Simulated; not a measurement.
# TaRu: a two-dimensional strain map, part 2 of 2

Aim: for TaRu, map the energy over biaxial and axial strain.

DFT r2SCAN, scalar-relativistic, plane waves, PAW. Earlier steps stand in the parts before.

## (8) p = 0.000, q = 0.030

The input, input.yaml:

```yaml
crystal:
  lattice:
    - [3.1548630368, 0.0, 0.0]
    - [0.0, 3.1548630368, 0.0]
    - [0.0, 0.0, 3.2495089279]
  atoms:
    - { symbol: Ta, position: [0.5, 0.5, 0.5] }
    - { symbol: Ru, position: [0.0, 0.0, 0.0] }
basis:
  ecutwfc: 500
kpoints:
  mp_grid: { grid: [20, 20, 20] }
hamiltonian:
  xc: r2scan
scf:
  occupations: { method: gaussian, width: 0.15 }
output:
  forces: true
  stress: true
  eigenvalues: true
```

The run is started by

```sh
> dft run input.yaml --threads 2 --pin off --max-ram 5120MiB --backend cpu --events-out ev --progress --plain --runs-dir out
```

Output, shortened:

```text
[...]
SCF converged after 7 iterations
Free energy (F): -15835.662666 eV
[...]
E sigma→0 (E₀):  -15835.647525 eV
Entropy (-TS):   -0.030281 eV (-15.140 meV/atom)
Fermi energy:    21.081381 eV
[...]
--- Forces (eV/Å), atoms counted from 1 ---
  atom   1  Ta     0.00000000    -0.00000000     0.00000000
  atom   2  Ru     0.00000000     0.00000000     0.00000000
[...]
--- Stress (GPa, compression-positive) ---
       -9.598857       0.000000       0.000000
        0.000000      -9.598857       0.000000
        0.000000       0.000000      -3.102812
  P = ⅓ Tr σ = -7.4335 GPa (-74.335 kbar)
--- Band table (eV; the first three rows and the last of 726) ---
  k-point 0: bands = ["-54.3522", "-49.5699", "-23.5477", "-23.5477", "-23.5309", "-15.2651", "-15.2282", "-15.2282", "11.8016", "14.9455", "14.9945", "18.4736", "18.4736", "18.7180", "21.9231", "22.3569", "25.1831", "25.1944", "25.1944"]
[...]
```

Run time: 19 s. Hardware: 2 threads of Arm Neoverse V2, shared host; peak memory 0.74 GiB.

## (9) At p = 0.030, q = -0.030

Edit input.yaml of step 8 so:

```diff
@@ -2,5 +2,5 @@
   lattice:
-    - [3.1548630368, 0.0, 0.0]
-    - [0.0, 3.1548630368, 0.0]
-    - [0.0, 0.0, 3.2495089279]
+    - [3.2495089279, 0.0, 0.0]
+    - [0.0, 3.2495089279, 0.0]
+    - [0.0, 0.0, 3.0602171457]
   atoms:
```

The run is started by

```sh
> dft run input.yaml --threads 2 --pin off --max-ram 5120MiB --backend cpu --events-out ev --progress --plain --runs-dir out
```

Output, shortened:

```text
[...]
SCF converged after 7 iterations
Free energy (F): -15835.664806 eV
[...]
E sigma→0 (E₀):  -15835.650021 eV
Entropy (-TS):   -0.029571 eV (-14.785 meV/atom)
Fermi energy:    21.014082 eV
[...]
--- Forces (eV/Å), atoms counted from 1 ---
  atom   1  Ta     0.00000000     0.00000000     0.00000000
  atom   2  Ru    -0.00000000     0.00000000     0.00000000
[...]
--- Stress (GPa, compression-positive) ---
       -7.310047       0.000000       0.000000
        0.000000      -7.310047       0.000000
        0.000000       0.000000      -6.402914
  P = ⅓ Tr σ = -7.0077 GPa (-70.077 kbar)
--- Band table (eV; the first three rows and the last of 726) ---
  k-point 0: bands = ["-54.3147", "-49.5545", "-23.5245", "-23.5245", "-23.4603", "-15.2551", "-15.2551", "-15.1543", "11.8185", "14.9270", "15.0535", "18.2049", "18.8012", "18.8012", "21.6779", "22.5886", "25.2253", "25.2253", "25.2339"]
[...]
```

Wall time 19 s (2 threads of Arm Neoverse V2, shared host); peak memory 0.74 GiB.

## (10) p = 0.030, q = 0.000

Edit input.yaml of step 9 so:

```diff
@@ -4,3 +4,3 @@
     - [0.0, 3.2495089279, 0.0]
-    - [0.0, 0.0, 3.0602171457]
+    - [0.0, 0.0, 3.1548630368]
   atoms:
```

The run is started by

```sh
> dft run input.yaml --threads 2 --pin off --max-ram 5120MiB --backend cpu --events-out ev --progress --plain --runs-dir out
```

Output, shortened:

```text
Warning: RAYON_NUM_THREADS=2 ignored (pool sized by the plan → 2); use --threads N
[...]
[... 4 set-up lines as earlier in the session ...]
[...]
Crystal: 2 atoms, lattice volume = 33.313 Å³
Basis set: ecut = 500 eV, 855 PW (Γ), exchange–correlation on 96×96×96 points (64 copies of the dense FFT grid, shifted against one another)
Bands: 19, of which v1, the nominal top of the filled ones, is band 15 counted from 1 (14 counted from 0)
[... 1 set-up line as earlier in the session ...]
Space group: P4/mmm (ITA 123), of the structure as read, at distance tolerance 3.2e-5 Å
k-points: 726 of 8000
[...]
SCF iter   1: F=—  HF=-15835.577260 eV  |F-HF|=—  |Δ(HF+E_count)|=         —  Δρ=8.11e-3  dr2=8.65e-3  dr2_τ=2.75e-2  ethr=1.77e-3  ⟨swp⟩=4.9  Hψ=58971  notcnv=0
[...]
SCF iter   9: F=-15835.592815 eV  HF=-15835.592815 eV  |F-HF|=4.67e-9  |Δ(HF+E_count)|=   9.67e-9  Δρ=4.07e-6  dr2=7.40e-9  dr2_τ=3.25e-10  ethr=3.45e-10  ⟨swp⟩=4.2  Hψ=43384  notcnv=0
[...]
SCF converged after 9 iterations
Free energy (F): -15835.592815 eV
[...]
E sigma→0 (E₀):  -15835.575971 eV
Entropy (-TS):   -0.033687 eV (-16.844 meV/atom)
Fermi energy:    20.354444 eV
[...]
--- Forces (eV/Å), atoms counted from 1 ---
  atom   1  Ta     0.00000000     0.00000000     0.00000000
  atom   2  Ru    -0.00000000     0.00000000     0.00000000
[...]
--- Stress (GPa, compression-positive) ---
      -12.851100       0.000000       0.000000
        0.000000     -12.851100       0.000000
        0.000000       0.000000     -15.998341
  P = ⅓ Tr σ = -13.9002 GPa (-139.002 kbar)
--- Band table (eV; the first three rows and the last of 726) ---
  k-point 0: bands = ["-55.0117", "-50.3648", "-24.1991", "-24.1991", "-24.1925", "-16.0406", "-16.0406", "-16.0019", "11.2443", "14.4727", "14.5236", "17.7543", "18.0180", "18.0180", "21.1764", "21.6070", "24.3035", "24.3035", "24.3088"]
[...]
```

Run time: 21 s. Hardware: 2 threads of Arm Neoverse V2, shared host; peak memory 0.74 GiB.

## (11) p = 0.030, q = 0.030

Edit input.yaml of step 10 so:

```diff
@@ -4,3 +4,3 @@
     - [0.0, 3.2495089279, 0.0]
-    - [0.0, 0.0, 3.1548630368]
+    - [0.0, 0.0, 3.2495089279]
   atoms:
```

The run is started by

```sh
> dft run input.yaml --threads 2 --pin off --max-ram 5120MiB --backend cpu --events-out ev --progress --plain --runs-dir out
```

Output, shortened:

```text
Warning: RAYON_NUM_THREADS=2 ignored (pool sized by the plan → 2); use --threads N
[...]
[... 4 set-up lines as earlier in the session ...]
[...]
Crystal: 2 atoms, lattice volume = 34.313 Å³
Basis set: ecut = 500 eV, 895 PW (Γ), exchange–correlation on 96×96×96 points (64 copies of the dense FFT grid, shifted against one another)
Bands: 19, of which v1, the nominal top of the filled ones, is band 15 counted from 1 (14 counted from 0)
[... 2 set-up lines as earlier in the session ...]
k-points: 286 of 8000
[...]
SCF iter   1: F=—  HF=-15835.464801 eV  |F-HF|=—  |Δ(HF+E_count)|=         —  Δρ=7.61e-3  dr2=1.22e-2  dr2_τ=2.52e-2  ethr=1.77e-3  ⟨swp⟩=4.8  Hψ=22744  notcnv=0
[...]
SCF iter   8: F=-15835.478112 eV  HF=-15835.478112 eV  |F-HF|=2.77e-9  |Δ(HF+E_count)|=   3.50e-9  Δρ=6.94e-6  dr2=6.24e-9  dr2_τ=2.67e-9  ethr=3.45e-10  ⟨swp⟩=3.1  Hψ=19103  notcnv=0
[...]
SCF converged after 8 iterations
Free energy (F): -15835.478112 eV
[...]
E sigma→0 (E₀):  -15835.458200 eV
Entropy (-TS):   -0.039824 eV (-19.912 meV/atom)
Fermi energy:    19.680412 eV
[...]
--- Forces (eV/Å), atoms counted from 1 ---
  atom   1  Ta     0.00000000     0.00000000     0.00000000
  atom   2  Ru    -0.00000000     0.00000000     0.00000000
[...]
--- Stress (GPa, compression-positive) ---
      -19.592808       0.000000       0.000000
        0.000000     -19.592808       0.000000
        0.000000       0.000000     -19.592808
  P = ⅓ Tr σ = -19.5928 GPa (-195.928 kbar)
--- Band table (eV; the first three rows and the last of 286) ---
  k-point 0: bands = ["-55.6619", "-51.1355", "-24.8431", "-24.8431", "-24.8431", "-16.7920", "-16.7920", "-16.7920", "10.7077", "14.0343", "14.0343", "17.3110", "17.3110", "17.3110", "20.6707", "20.6707", "23.4415", "23.4415", "23.4415"]
[...]
```

It took 9.5 s on 2 threads of Arm Neoverse V2, shared host; peak memory 0.52 GiB.

## (12) p = -0.030, q = -0.015

Edit input.yaml of step 11 so:

```diff
@@ -2,5 +2,5 @@
   lattice:
-    - [3.2495089279, 0.0, 0.0]
-    - [0.0, 3.2495089279, 0.0]
-    - [0.0, 0.0, 3.2495089279]
+    - [3.0602171457, 0.0, 0.0]
+    - [0.0, 3.0602171457, 0.0]
+    - [0.0, 0.0, 3.1075400912]
   atoms:
```

The run is started by

```sh
> dft run input.yaml --threads 2 --pin off --max-ram 5120MiB --backend cpu --events-out ev --progress --plain --runs-dir out
```

Output, shortened:

```text
[...]
SCF converged after 8 iterations
Free energy (F): -15835.514325 eV
[...]
E sigma→0 (E₀):  -15835.500193 eV
Entropy (-TS):   -0.028263 eV (-14.132 meV/atom)
Fermi energy:    23.844178 eV
[...]
--- Forces (eV/Å), atoms counted from 1 ---
  atom   1  Ta     0.00000000    -0.00000000     0.00000000
  atom   2  Ru    -0.00000000     0.00000000     0.00000000
[...]
--- Stress (GPa, compression-positive) ---
       22.465648       0.000000       0.000000
        0.000000      22.465648       0.000000
        0.000000       0.000000      26.767647
  P = ⅓ Tr σ = 23.8996 GPa (238.996 kbar)
--- Band table (eV; the first three rows and the last of 726) ---
  k-point 0: bands = ["-51.8297", "-46.5870", "-21.0432", "-21.0421", "-21.0421", "-12.3014", "-12.2743", "-12.2743", "13.9732", "16.7263", "16.7588", "20.8763", "20.8763", "21.0298", "24.8475", "25.1115", "28.5405", "28.5503", "28.5503"]
[...]
```

It took 18 s on 2 threads of Arm Neoverse V2, shared host; peak memory 0.7 GiB.

## (13) p = -0.030, q = 0.015

Edit input.yaml of step 12 so:

```diff
@@ -4,3 +4,3 @@
     - [0.0, 3.0602171457, 0.0]
-    - [0.0, 0.0, 3.1075400912]
+    - [0.0, 0.0, 3.2021859824]
   atoms:
```

The run is started by

```sh
> dft run input.yaml --threads 2 --pin off --max-ram 5120MiB --backend cpu --events-out ev --progress --plain --runs-dir out
```

Output, shortened:

```text
[...]
SCF converged after 8 iterations
Free energy (F): -15835.642250 eV
[...]
E sigma→0 (E₀):  -15835.630614 eV
Entropy (-TS):   -0.023272 eV (-11.636 meV/atom)
Fermi energy:    22.974494 eV
[...]
--- Forces (eV/Å), atoms counted from 1 ---
  atom   1  Ta    -0.00000000     0.00000000     0.00000000
  atom   2  Ru    -0.00000000     0.00000000     0.00000000
[...]
--- Stress (GPa, compression-positive) ---
       11.051169       0.000000       0.000000
        0.000000      11.051169       0.000000
        0.000000       0.000000      18.850124
  P = ⅓ Tr σ = 13.6508 GPa (136.508 kbar)
--- Band table (eV; the first three rows and the last of 726) ---
  k-point 0: bands = ["-52.5676", "-47.4678", "-21.7716", "-21.7716", "-21.7703", "-13.2030", "-13.1296", "-13.1296", "13.3255", "16.1809", "16.2767", "20.1057", "20.1057", "20.5250", "23.7648", "24.4871", "27.5458", "27.5744", "27.5744"]
[...]
```

Wall time 19 s (2 threads of Arm Neoverse V2, shared host); peak memory 0.72 GiB.

## (14) Results of the scan

Energy above the undisturbed cell in meV/atom; points alike by symmetry are filled in, and a dash was not computed:

```csv
p \ q,-0.030,-0.015,0.000,0.015,0.030
-0.030,117.1,78.1,43.4,14.2,-8.5
-0.015,–,–,–,–,–
0.000,7.9,–,0.0,–,4.0
0.015,–,–,–,–,–
0.030,2.9,–,38.9,–,96.2
```

Pressure in GPa:

```csv
p \ q,-0.030,-0.015,0.000,0.015,0.030
-0.030,29.6,23.9,18.6,13.7,9.1
-0.015,–,–,–,–,–
0.000,8.8,–,0.0,–,-7.4
0.015,–,–,–,–,–
0.030,-7.0,–,-13.9,–,-19.6
```

## (15) Results

The summary covers parts 1 to 2.

| quantity | value |
| --- | --- |
| highest point | 117.1 meV/atom at (p, q) = (-0.030, -0.030) |
| lowest point away from the origin | -8.5 meV/atom at (-0.030, 0.030) |

What this shows: Of the points run, the lowest is (-0.030, 0.030), 8.5 meV/atom below the undisturbed cell. At |p| = |q| = 0.030, points where p and q have the same sign cost 106.7 meV/atom on average, those of opposite sign -2.8: stretching in the plane is cheaper with a contraction along z. Spin-orbit coupling is left out for Ta.
